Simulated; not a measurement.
# CsAsF6: a relaxation, part 2 of 2

Aim: relax the cell and atoms of CsAsF6.

DFT PBE, scalar-relativistic, plane waves, PAW.

## Step 4: Changed: mp_grid.grid [4, 4, 4], pseudopotentials.kind nc, ecutwfc left out

File input.yaml:

```yaml
crystal:
  lattice:
    - [4.0328157379, 2.3283472518, 2.7236565193]
    - [-4.0328157379, 2.3283472518, 2.7236565193]
    - [0.0, -4.6566945037, 2.7236565192]
  atoms:
    - { symbol: Cs, position: [0.5, 0.5, 0.5] }
    - { symbol: As, position: [0.0, 0.0, 0.0] }
    - { symbol: F, position: [0.2218175414, 0.2360382327, 0.9203839854] }
    - { symbol: F, position: [0.2360382327, 0.9203839854, 0.2218175414] }
    - { symbol: F, position: [0.0796160146, 0.7781824586, 0.7639617673] }
    - { symbol: F, position: [0.7639617673, 0.0796160146, 0.7781824586] }
    - { symbol: F, position: [0.7781824586, 0.7639617673, 0.0796160146] }
    - { symbol: F, position: [0.9203839854, 0.2218175414, 0.2360382327] }
kpoints:
  mp_grid: { grid: [4, 4, 4] }
hamiltonian:
  xc: pbe
  pseudopotentials: { kind: nc }
scf:
  occupations: { method: gaussian, width: 0.02 }
output:
  forces: true
  eigenvalues: true
  stress: true
```

Launch:

```console
$ dft run input.yaml --threads 4 --pin off --max-ram 9216MiB --backend cpu --events-out ev --progress --plain --runs-dir out
```

Log, cut to the lines that bear on the results:

```text
Warning: RAYON_NUM_THREADS=4 ignored (pool sized by the plan → 4); use --threads N
[...]
Pseudopotentials: kind: nc
Pseudopotential: Cs, nc, valence charge 9, recommended cutoff 680.284656 eV (normal), Cs.nc.paw
Pseudopotential: As, nc, valence charge 15, recommended cutoff 1142.878222 eV (normal), As.nc.paw
Pseudopotential: F, nc, valence charge 7, recommended cutoff 1320 eV (normal), F.nc.paw
Functional definition: PBE
[...]
Crystal: 8 atoms, lattice volume = 153.447 Å³
Basis set: ecut = 1320 eV, 16661 PW (Γ), exchange–correlation on 128×128×128 points (8 copies of the dense FFT grid, shifted against one another)
Bands: 41, of which v1, the nominal top of the filled ones, is band 33 counted from 1 (32 counted from 0)
Symmetry: 6 space group operations
Space group: R-3 (ITA 148), of the structure as read, at distance tolerance 5.4e-5 Å
k-points: 14 of 64
[...]
SCF iter   8: F=-7626.399204 eV  HF=-7626.399204 eV  |F-HF|=5.46e-8  |Δ(HF+E_count)|=   1.02e-6  Δρ=1.09e-5  dr2=8.28e-8  ethr=1.52e-10  ⟨swp⟩=12.7  Hψ=4127  notcnv=0
[...]
SCF converged after 8 iterations
Free energy (F): -7626.399204 eV
[...]
E sigma→0 (E₀):  -7626.399204 eV
Fermi energy:    2.122790 eV
[...]
--- Forces (eV/Å), atoms counted from 1 ---
  atom   1  Cs     0.00000000     0.00000000     0.00000000
  atom   2  As     0.00000000     0.00000000    -0.00000000
  atom   3  F     -0.00035057     0.01533451     0.01093212
  atom   4  F      0.01345536    -0.00736365     0.01093212
  atom   5  F      0.01310479     0.00797086    -0.01093212
  atom   6  F     -0.01345536     0.00736365    -0.01093212
  atom   7  F      0.00035057    -0.01533451    -0.01093212
  atom   8  F     -0.01310479    -0.00797086     0.01093212
[...]
--- Stress (GPa, compression-positive) ---
        0.063176       0.000000       0.000000
       -0.000000       0.063176       0.000000
        0.000000       0.000000       0.053431
  P = ⅓ Tr σ = 0.0599 GPa (0.599 kbar)
--- Band table (eV; the first three rows and the last of 14) ---
[...]
```

Wall time 14 s (4 threads of Arm Neoverse N1, shared host); peak memory 1.2 GiB.

| run | ending | energy change | pressure (GPa) | gap (eV) | force (eV/Å) | cycles | time |
| --- | --- | --- | --- | --- | --- | --- | --- |
| step 3 | converged | - | 0.0 | 5.26 | 0.00 | - | 2.7 min |
| variant | converged | not comparable | 0.1 | 5.18 | 0.02 | 8 | 14 s |

After a change of potentials the difference of the totals has no physical meaning; the gap on the mesh goes from 5.26 to 5.18 eV. The k-point mesh and cutoff changed too.

## Step 5: Second relaxation

File input.yaml:

```yaml
crystal:
  lattice:
    - [4.0328157379, 2.3283472518, 2.7236565193]
    - [-4.0328157379, 2.3283472518, 2.7236565193]
    - [0.0, -4.6566945037, 2.7236565192]
  atoms:
    - { symbol: Cs, position: [0.5, 0.5, 0.5] }
    - { symbol: As, position: [0.0, 0.0, 0.0] }
    - { symbol: F, position: [0.2218175414, 0.2360382327, 0.9203839854] }
    - { symbol: F, position: [0.2360382327, 0.9203839854, 0.2218175414] }
    - { symbol: F, position: [0.0796160146, 0.7781824586, 0.7639617673] }
    - { symbol: F, position: [0.7639617673, 0.0796160146, 0.7781824586] }
    - { symbol: F, position: [0.7781824586, 0.7639617673, 0.0796160146] }
    - { symbol: F, position: [0.9203839854, 0.2218175414, 0.2360382327] }
basis:
  ecutwfc: 420
kpoints:
  mp_grid: { grid: [6, 6, 6] }
hamiltonian:
  xc: pbe
scf:
  occupations: { method: gaussian, width: 0.02 }
output:
  forces: true
  stress: true
  eigenvalues: true
relax:
  adjacent_minimum: "off"
  f_tol: 0.005
  max_steps: 80
  cell: { stress_tol: 0.05 }
```

Launch:

```console
$ dft run input.yaml --threads 4 --pin off --max-ram 9216MiB --backend cpu --events-out ev --progress --plain --runs-dir out
```

Log, cut to the lines that bear on the results:

```text
Warning: RAYON_NUM_THREADS=4 ignored (pool sized by the plan → 4); use --threads N
[...]
[... 5 set-up lines as earlier in the session ...]
[...]
Crystal: 8 atoms, lattice volume = 153.447 Å³
Basis set: ecut = 420 eV, 2985 PW (Γ), exchange–correlation on 80×80×80 points (8 copies of the dense FFT grid, shifted against one another)
Bands: 41, of which v1, the nominal top of the filled ones, is band 33 counted from 1 (32 counted from 0)
[... 2 set-up lines as earlier in the session ...]
k-points: 40 of 216
[...]
--- Band table (eV; the first three rows and the last of 40) ---
[...]
--- Relaxed structure (1 steps of the walk, 1 accepted, 1 SCFs on fresh bases) ---
  F+E_penalty+E_count = -15380.04608423 eV   max|allowed force component| = 3.184e-3 eV/Å   (the final SCF, on the basis selected at the relaxed cell)
  cell:  # Å, volume = 153.4475 Å³
    - [4.032815737869351, 2.328347251814866, 2.723656519297581]
    - [-4.032815737869351, 2.328347251814866, 2.723656519297581]
    - [0.0, -4.656694503738221, 2.723656519204838]
  atoms:
    - { symbol: Cs, position: [0.5, 0.5, 0.5] }
    - { symbol: As, position: [0.0, 0.0, 0.0] }
    - { symbol: F, position: [0.22181754140000004, 0.23603823270000002, 0.9203839854] }
    - { symbol: F, position: [0.2360382326999999, 0.9203839854, 0.2218175414] }
    - { symbol: F, position: [0.0796160146, 0.7781824586, 0.7639617672999999] }
    - { symbol: F, position: [0.7639617673000001, 0.07961601460000012, 0.7781824586000001] }
    - { symbol: F, position: [0.7781824586, 0.7639617672999999, 0.07961601459999995] }
    - { symbol: F, position: [0.9203839854, 0.2218175414, 0.2360382327] }
```

Wall time 16 s (4 threads of Arm Neoverse N1, shared host); peak memory 0.63 GiB.

Relaxation path:

```
step  E - E(step 1) (eV/cell)  largest force component (eV/Å)  pressure (GPa)  volume (Å³)
   1                   0.0000                          0.0032            0.01       153.45
   2                   0.0000                          0.0032            0.01       153.45
```

Step 1 is the start. Step 2 repeats the geometry before it on a plane-wave basis chosen anew for that cell, so its energy need not be comparable with the rows above.

Lengths and angles in the start's conventional setting:

|  | before | after | change |
| --- | --- | --- | --- |
| a (Å) | 8.066 | 8.066 | 0.0 % |
| b (Å) | 8.066 | 8.066 | 0.0 % |
| c (Å) | 8.171 | 8.171 | 0.0 % |
| volume (Å³/atom) | 19.18 | 19.18 | 0.0 % |
| shortest distance (Å) | 1.769 | 1.769 | 0.0 % |
| space group (0.01 Å) | R-3 | R-3 | same |

Forces and stress were held to the start's 6 operations: a distortion of lower symmetry was not tested.

## Step 6: Summary of results

The summary covers parts 1 to 2. Changes of volume or cell count from the first structure of part 1.

```
                                                                                            quantity                                                                       value
                                                                         relaxed cell (conventional)  a = 8.066 Å, b = 8.066 Å, c = 8.171 Å, α = 90.00°, β = 90.00°, γ = 120.00°
                                                                                space group (0.01 Å)                                                               R-3 (No. 148)
                                                                                              volume                                                               19.18 Å³/atom
                             formation energy (elements from runs with the same settings, not shown)                                                               -2.45 eV/atom
                                                                                     gap on the mesh                                                                     5.26 eV
step 4, run with mp_grid.grid [4, 4, 4], pseudopotentials.kind nc, ecutwfc left out (against step 3)                    converged; the gap on the mesh goes from 5.26 to 5.18 eV
```

The relaxed volume is 13.6 % larger than at the start.

The gaps are Kohn-Sham values of a semilocal functional, not quasiparticle or optical gaps. Such gaps usually fall short of the measured ones.
